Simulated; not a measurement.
Relaxation of a periodic cell of 19 atoms, NaSi$_{6}$O$_{12}$ (host SiO2, host structure C2/c, interstitial Na), cell charge +1, to a largest force component of 0.03 eV/Å in at most 60 steps.

Method: DFT PBE, scalar-relativistic, plane waves, PAW. Settings: PAW set soft_1, cutoff 420 eV, k mesh 2x2x2, fermi-dirac smearing 0.02 eV, no spin polarisation.

```xyz
19
Lattice="6.8930 -2.4212 0.0000 6.8930 2.4212 0.0000 -5.5007 0.0000 6.7967" Properties=species:S:1:pos:R:3
Si 5.591 1.174 4.447
Si -0.056 1.174 5.748
Si 2.695 -1.174 2.350
Si 8.341 -1.174 1.049
Si 5.518 -2.295 1.699
Si 2.767 2.295 5.098
O 4.277 -1.354 2.109
O 6.759 -1.354 1.289
O 4.008 1.354 4.687
O 1.526 1.354 5.508
O 5.957 1.610 2.940
O 5.078 1.610 0.459
O 2.291 0.370 2.122
O 8.745 0.370 1.276
O 5.995 -0.370 4.675
O -0.460 -0.370 5.520
O 3.207 -1.610 6.338
O 2.328 -1.610 3.857
Na 3.988 1.489 2.550
```

**Question.** Where does it end, and by what steps?

**Answer.** It converged. Limits of this set-up: coarse k mesh, charged cell in a uniform background, uncorrected. After 10 steps the energy has fallen by 2.435 eV; O16 moved furthest, 0.78 Å.

```csv
step,energy less start (eV),largest force component (eV/Å),accepted
0,0.0000,5.298,yes
1,-0.8802,3.105,yes
2,-1.6649,0.927,yes
3,-1.9568,0.519,yes
4,-2.1512,0.256,yes
5,-2.2939,0.109,yes
6,-2.3661,0.147,yes
7,-2.3918,0.302,yes
8,-2.4315,0.084,yes
9,-2.4349,0.034,yes
10,-2.4352,0.004,yes
```

```xyz
19
Lattice="6.8930 -2.4212 0.0000 6.8930 2.4212 0.0000 -5.5007 0.0000 6.7967" Properties=species:S:1:pos:R:3
Si 5.578 1.465 4.708
Si -0.030 1.350 5.958
Si 2.643 -1.424 2.178
Si 8.293 -1.263 0.832
Si 5.749 -1.927 1.943
Si 2.568 2.047 4.912
O 4.288 -1.256 2.282
O 6.847 -0.839 1.479
O 3.958 1.276 4.536
O 1.454 0.970 5.400
O 6.123 2.028 3.260
O 5.526 1.857 0.715
O 2.035 0.031 1.847
O 9.312 -0.003 0.922
O 6.214 0.009 4.944
O -0.964 0.015 5.966
O 2.768 -1.712 6.095
O 2.075 -2.020 3.561
Na 4.120 0.885 2.182
```

Run time: 37 s on 1 thread of Intel(R) Xeon(R) 6975P-C (Granite Rapids), with other jobs on the host, peak memory 0.58 GiB.
